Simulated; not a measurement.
**Al2O3: a line through an energy map**

One line of a two-coordinate grid on Al₂O₃ (P-6m2, No. 187; 5 atoms in the cell): shift of O3 along [0 0 1] is varied, at volume per atom at fixed shape = 8.805 Å³.

Program: an electronic-structure code. Level of theory: DFT LDA+D3(BJ), scalar-relativistic, plane waves, PAW. These are calculated values, not measurements.

16 further runs of the same task are left out: 16 set aside as unsound or not needed.

**1. Starting point**

Symmetry: P-6m2, No. 187, hexagonal system. The conventional cell has a = 2.822 Å, b = 2.822 Å, c = 6.940 Å, α = 90.00°, β = 90.00°, γ = 120.00°. Around Al (site symmetry 3m) lie 6 O at 1.76 to 2.12 Å. O (site symmetry 3m) is surrounded by 3 Al at 1.76 Å. O (site symmetry -6m2) is surrounded by 6 Al at 2.12 Å.

As a file:

```
CELL_PARAMETERS angstrom
2.82173 0.00000 0.00000
-1.41086 2.44369 0.00000
0.00000 0.00000 6.93952
ATOMIC_POSITIONS crystal
Al 0.00000 0.00000 0.19655
Al 0.00000 0.00000 0.80345
O 0.33333 0.66667 0.29317
O 0.66667 0.33333 0.00000
O 0.33333 0.66667 0.70683
```

It goes back to an entry of the Materials Project, which need not be the stable form.

This cell was relaxed beforehand with the same method: volume 9.57 Å³/atom, gap on the mesh 4.79 eV.

**2. What is varied**

Atoms count from 1 in the order of the input.

The energy is mapped over a free internal coordinate and the cell.

First coordinate, shift of O3 along [0 0 1], its symmetry partners moved as symmetry demands (measured in the relaxed cell): 7 values from −0.15 Å. Second coordinate, volume per atom at fixed shape: 7 values from 8.805 to 10.336 Å³.

Nothing else is relaxed (all other coordinates fixed). Energies count from the relaxed crystal. Points are written as (first, second).

**3. Point (−0.15 Å, 8.805 Å³)**

Input file input.yaml:

```yaml
crystal:
  lattice:
    - [2.7444256003, 0.0, 0.0]
    - [-1.3722128002, 2.3767422887, 0.0]
    - [0.0, 0.0, 6.7494099794]
  atoms:
    - { symbol: Al, position: [0.0, 0.0, 0.1965477898] }
    - { symbol: Al, position: [0.0, 0.0, 0.8034522102] }
    - { symbol: O, position: [0.3333333333, 0.6666666667, 0.2715502006] }
    - { symbol: O, position: [0.6666666667, 0.3333333333, 0.0] }
    - { symbol: O, position: [0.3333333333, 0.6666666667, 0.7284497994] }
basis:
  ecutwfc: 520.0
kpoints:
  mp_grid: { grid: [9, 9, 4] }
hamiltonian:
  xc: lda
  pseudopotentials: { kind: paw, paw: { folder: soft_1 } }
  dispersion: d3bj
scf:
  occupations: { method: gaussian, width: 0.05 }
output:
  forces: true
  stress: true
  eigenvalues: true
```

Started as:

```bash
$ dft run input.yaml --threads 1 --pin off --max-ram 2048MiB --backend cpu --events-out ev --progress --plain --runs-dir out
```

Standard output, shortened:

```text
Warning: <dir> the record states the generating functional pbe (its physics header spells it `PBE`), which answers neither for hamiltonian.xc's functional nor for the lda family's — results may be inconsistent (PPs are generated against a specific XC)
[...]
Warning: the engine holds no damping parameters fitted to this dispersion correction and functional, so the run takes those fitted to pbe (hamiltonian.dispersion, under Limitations)
Warning: RAYON_NUM_THREADS=1 ignored (pool sized by the plan → 1); use --threads N
[...]
Pseudopotentials: kind: paw
Pseudopotential: Al, paw, valence charge 3, recommended cutoff 420 eV (normal), <dir>
Pseudopotential: O, paw, valence charge 6, recommended cutoff 420 eV (normal), <dir>
Functional definition: SPW92
[...]
Crystal: 5 atoms, lattice volume = 44.025 Å³
Basis set: ecut = 520 eV, 1213 PW (Γ)
Bands: 17, of which v1, the nominal top of the filled ones, is band 12 counted from 1 (11 counted from 0)
Symmetry: 12 space group operations
Space group: P-6m2 (ITA 187), of the structure as read, at distance tolerance 3.5e-5 Å
k-points: 36 of 324 (time reversal used)
[...]
SCF iter   1: F=—  HF=-2701.872728 eV  |F-HF|=—  |Δ(HF+E_count)|=         —  Δρ=1.52e-1  dr2=9.27e0  ethr=3.10e-3  ⟨swp⟩=6.4  Hψ=3727  notcnv=0
[...]
SCF iter   7: F=-2698.584693 eV  HF=-2698.584693 eV  |F-HF|=3.49e-8  |Δ(HF+E_count)|=   4.38e-7  Δρ=1.95e-5  dr2=6.72e-8  ethr=4.17e-10  ⟨swp⟩=5.0  Hψ=3457  notcnv=0
[...]
SCF converged after 7 iterations
Free energy (F): -2698.584693 eV
[...]
E sigma→0 (E₀):  -2698.584693 eV
Fermi energy:    9.868425 eV
[...]
--- Forces (eV/Å), atoms counted from 1 ---
  atom   1  Al     0.00000000    -0.00000000    -3.03316873
  atom   2  Al     0.00000000    -0.00000000     3.03316873
  atom   3  O     -0.00000000    -0.00000000     4.35524761
  atom   4  O      0.00000000     0.00000000     0.00000000
  atom   5  O     -0.00000000    -0.00000000    -4.35524761
[...]
--- Stress (GPa, compression-positive) ---
       45.022429       0.000000       0.000000
        0.000000      45.022429       0.000000
        0.000000       0.000000      26.787235
  P = ⅓ Tr σ = 38.9440 GPa (389.440 kbar)
--- Band table (eV; the first three rows and the last of 36) ---
  k-point 0: bands = ["-13.2680", "-12.0880", "-9.8210", "1.4359", "3.3607", "4.1648", "4.1648", "4.3963", "4.3963", "6.3686", "6.3686", "6.7015", "12.7894", "15.0728", "16.7137", "18.6354"]
[...]
```

Run time: 7.2 s. Hardware: 1 thread of Arm Neoverse N1, shared host; peak memory 0.31 GiB.

That is 210 meV/atom from the zero.

**4. Changing settings: ecutwfc 51.4 Ry, dispersion d3bjatm**

input.yaml: that of step 3 with these lines changed.

```diff
@@ -12,3 +12,3 @@
 basis:
-  ecutwfc: 520.0
+  ecutwfc: "51.4 Ry"
 kpoints:
@@ -18,3 +18,3 @@
   pseudopotentials: { kind: paw, paw: { folder: soft_1 } }
-  dispersion: d3bj
+  dispersion: d3bjatm
 scf:
@@ -23,3 +23,3 @@
   forces: true
+  eigenvalues: true
   stress: true
-  eigenvalues: true
```

Started as:

```bash
$ dft run input.yaml --threads 1 --pin off --max-ram 2048MiB --backend cpu --events-out ev --progress --plain --runs-dir out
```

Standard output, shortened:

```text
Warning: <dir> the record states the generating functional pbe (its physics header spells it `PBE`), which answers neither for hamiltonian.xc's functional nor for the lda family's — results may be inconsistent (PPs are generated against a specific XC)
[...]
Warning: the engine holds no damping parameters fitted to this dispersion correction and functional, so the run takes those fitted to pbe (hamiltonian.dispersion, under Limitations)
Warning: RAYON_NUM_THREADS=1 ignored (pool sized by the plan → 1); use --threads N
[...]
[... 4 set-up lines as earlier in the session ...]
[...]
Crystal: 5 atoms, lattice volume = 44.025 Å³
Basis set: ecut = 699.3326265218916 eV, 1835 PW (Γ)
Bands: 17, of which v1, the nominal top of the filled ones, is band 12 counted from 1 (11 counted from 0)
[... 2 set-up lines as earlier in the session ...]
k-points: 36 of 324 (time reversal used)
[...]
SCF iter   1: F=—  HF=-2701.793970 eV  |F-HF|=—  |Δ(HF+E_count)|=         —  Δρ=1.52e-1  dr2=9.27e0  ethr=3.10e-3  ⟨swp⟩=6.6  Hψ=3744  notcnv=0
[...]
SCF iter   7: F=-2698.505847 eV  HF=-2698.505847 eV  |F-HF|=7.79e-9  |Δ(HF+E_count)|=   2.11e-7  Δρ=1.71e-5  dr2=3.71e-8  ethr=4.17e-10  ⟨swp⟩=7.4  Hψ=3262  notcnv=0
[...]
SCF converged after 7 iterations
Free energy (F): -2698.505847 eV
[...]
E sigma→0 (E₀):  -2698.505847 eV
Fermi energy:    9.868262 eV
[...]
--- Forces (eV/Å), atoms counted from 1 ---
  atom   1  Al     0.00000000     0.00000000    -3.03534212
  atom   2  Al     0.00000000     0.00000000     3.03534212
  atom   3  O     -0.00000000    -0.00000000     4.35346616
  atom   4  O      0.00000000     0.00000000     0.00000000
  atom   5  O     -0.00000000    -0.00000000    -4.35346616
[...]
--- Stress (GPa, compression-positive) ---
       45.599122       0.000000       0.000000
        0.000000      45.599122       0.000000
        0.000000       0.000000      27.382529
  P = ⅓ Tr σ = 39.5269 GPa (395.269 kbar)
--- Band table (eV; the first three rows and the last of 36) ---
  k-point 0: bands = ["-13.2680", "-12.0881", "-9.8212", "1.4358", "3.3606", "4.1647", "4.1647", "4.3961", "4.3961", "6.3685", "6.3685", "6.7013", "12.7892", "15.0723", "16.7133", "18.6348"]
[...]
```

It took 12 s on 1 thread of Arm Neoverse N1, shared host; peak memory 0.33 GiB.

```tsv
run	ending	energy change	pressure (GPa)	gap (eV)	force (eV/Å)	cycles	time
step 3	converged	0	38.9	5.84	4.36	7	7.2 s
variant	converged	+15.8 meV/atom (offset of the dispersion model)	39.5	5.84	4.35	7	12 s
```

Changing the cutoff and dispersion term moves the energy by +15.8 meV/atom, and the pressure goes from 38.9 to 39.5 GPa. Cost: 12 s against 7.2 s.

**5. The run at (−0.10 Å, 8.805 Å³)**

input.yaml: that of step 3 with these lines changed.

```diff
@@ -8,5 +8,5 @@
     - { symbol: Al, position: [0.0, 0.0, 0.8034522102] }
-    - { symbol: O, position: [0.3333333333, 0.6666666667, 0.2715502006] }
+    - { symbol: O, position: [0.3333333333, 0.6666666667, 0.2787553102] }
     - { symbol: O, position: [0.6666666667, 0.3333333333, 0.0] }
-    - { symbol: O, position: [0.3333333333, 0.6666666667, 0.7284497994] }
+    - { symbol: O, position: [0.3333333333, 0.6666666667, 0.7212446898] }
 basis:
```

Started as:

```bash
$ dft run input.yaml --threads 1 --pin off --max-ram 2048MiB --backend cpu --events-out ev --progress --plain --runs-dir out
```

Standard output, shortened:

```text
Warning: <dir> the record states the generating functional pbe (its physics header spells it `PBE`), which answers neither for hamiltonian.xc's functional nor for the lda family's — results may be inconsistent (PPs are generated against a specific XC)
[...]
Warning: the engine holds no damping parameters fitted to this dispersion correction and functional, so the run takes those fitted to pbe (hamiltonian.dispersion, under Limitations)
Warning: RAYON_NUM_THREADS=1 ignored (pool sized by the plan → 1); use --threads N
[...]
[... 4 set-up lines as earlier in the session ...]
[...]
Crystal: 5 atoms, lattice volume = 44.025 Å³
Basis set: ecut = 520 eV, 1213 PW (Γ)
Bands: 17, of which v1, the nominal top of the filled ones, is band 12 counted from 1 (11 counted from 0)
[... 2 set-up lines as earlier in the session ...]
k-points: 36 of 324 (time reversal used)
[...]
SCF iter   1: F=—  HF=-2701.993851 eV  |F-HF|=—  |Δ(HF+E_count)|=         —  Δρ=1.46e-1  dr2=8.60e0  ethr=3.10e-3  ⟨swp⟩=6.4  Hψ=3725  notcnv=0
[...]
SCF iter   7: F=-2698.958674 eV  HF=-2698.958674 eV  |F-HF|=7.58e-9  |Δ(HF+E_count)|=   1.59e-8  Δρ=4.14e-6  dr2=8.73e-9  ethr=2.78e-10  ⟨swp⟩=2.9  Hψ=2332  notcnv=0
[...]
SCF converged after 7 iterations
Free energy (F): -2698.958674 eV
[...]
E sigma→0 (E₀):  -2698.958674 eV
Fermi energy:    9.815095 eV
[...]
--- Forces (eV/Å), atoms counted from 1 ---
  atom   1  Al     0.00000000    -0.00000000    -2.19001371
  atom   2  Al     0.00000000    -0.00000000     2.19001371
  atom   3  O     -0.00000000     0.00000000     3.32860066
  atom   4  O      0.00000000     0.00000000     0.00000000
  atom   5  O     -0.00000000    -0.00000000    -3.32860066
[...]
--- Stress (GPa, compression-positive) ---
       37.459327       0.000000       0.000000
        0.000000      37.459327       0.000000
        0.000000       0.000000      23.165967
  P = ⅓ Tr σ = 32.6949 GPa (326.949 kbar)
--- Band table (eV; the first three rows and the last of 36) ---
  k-point 0: bands = ["-13.2265", "-11.9220", "-10.0272", "1.2857", "3.3992", "4.3750", "4.3750", "4.6514", "4.6514", "6.1064", "6.1064", "6.6524", "12.7668", "14.9765", "16.7413", "18.9231"]
[...]
```

It took 7.8 s on 1 thread of Arm Neoverse N1, shared host; peak memory 0.31 GiB.

That is 135 meV/atom from the zero.

**6. The run at (−0.05 Å, 8.805 Å³)**

input.yaml: that of step 5 with these lines changed.

```diff
@@ -8,5 +8,5 @@
     - { symbol: Al, position: [0.0, 0.0, 0.8034522102] }
-    - { symbol: O, position: [0.3333333333, 0.6666666667, 0.2787553102] }
+    - { symbol: O, position: [0.3333333333, 0.6666666667, 0.2859604197] }
     - { symbol: O, position: [0.6666666667, 0.3333333333, 0.0] }
-    - { symbol: O, position: [0.3333333333, 0.6666666667, 0.7212446898] }
+    - { symbol: O, position: [0.3333333333, 0.6666666667, 0.7140395803] }
 basis:
```

Started as:

```bash
$ dft run input.yaml --threads 1 --pin off --max-ram 2048MiB --backend cpu --events-out ev --progress --plain --runs-dir out
```

Standard output, shortened:

```text
[...]
SCF converged after 7 iterations
Free energy (F): -2699.231088 eV
[...]
E sigma→0 (E₀):  -2699.231088 eV
Fermi energy:    9.726692 eV
[...]
--- Forces (eV/Å), atoms counted from 1 ---
  atom   1  Al     0.00000000     0.00000000    -1.29873756
  atom   2  Al     0.00000000     0.00000000     1.29873756
  atom   3  O     -0.00000000    -0.00000000     2.26866493
  atom   4  O      0.00000000     0.00000000     0.00000000
  atom   5  O     -0.00000000    -0.00000000    -2.26866493
[...]
--- Stress (GPa, compression-positive) ---
       30.509591       0.000000       0.000000
        0.000000      30.509591       0.000000
        0.000000       0.000000      19.112741
  P = ⅓ Tr σ = 26.7106 GPa (267.106 kbar)
--- Band table (eV; the first three rows and the last of 36) ---
  k-point 0: bands = ["-13.2033", "-11.7329", "-10.1869", "1.1224", "3.4411", "4.5711", "4.5711", "4.9329", "4.9329", "5.8907", "5.8907", "6.6494", "12.6280", "14.9558", "16.7462", "19.2710"]
[...]
```

Wall time 7.2 s (1 thread of Arm Neoverse N1, shared host); peak memory 0.3 GiB.

Energy on the map's scale: 81 meV/atom.

[end of part 1 of 2]
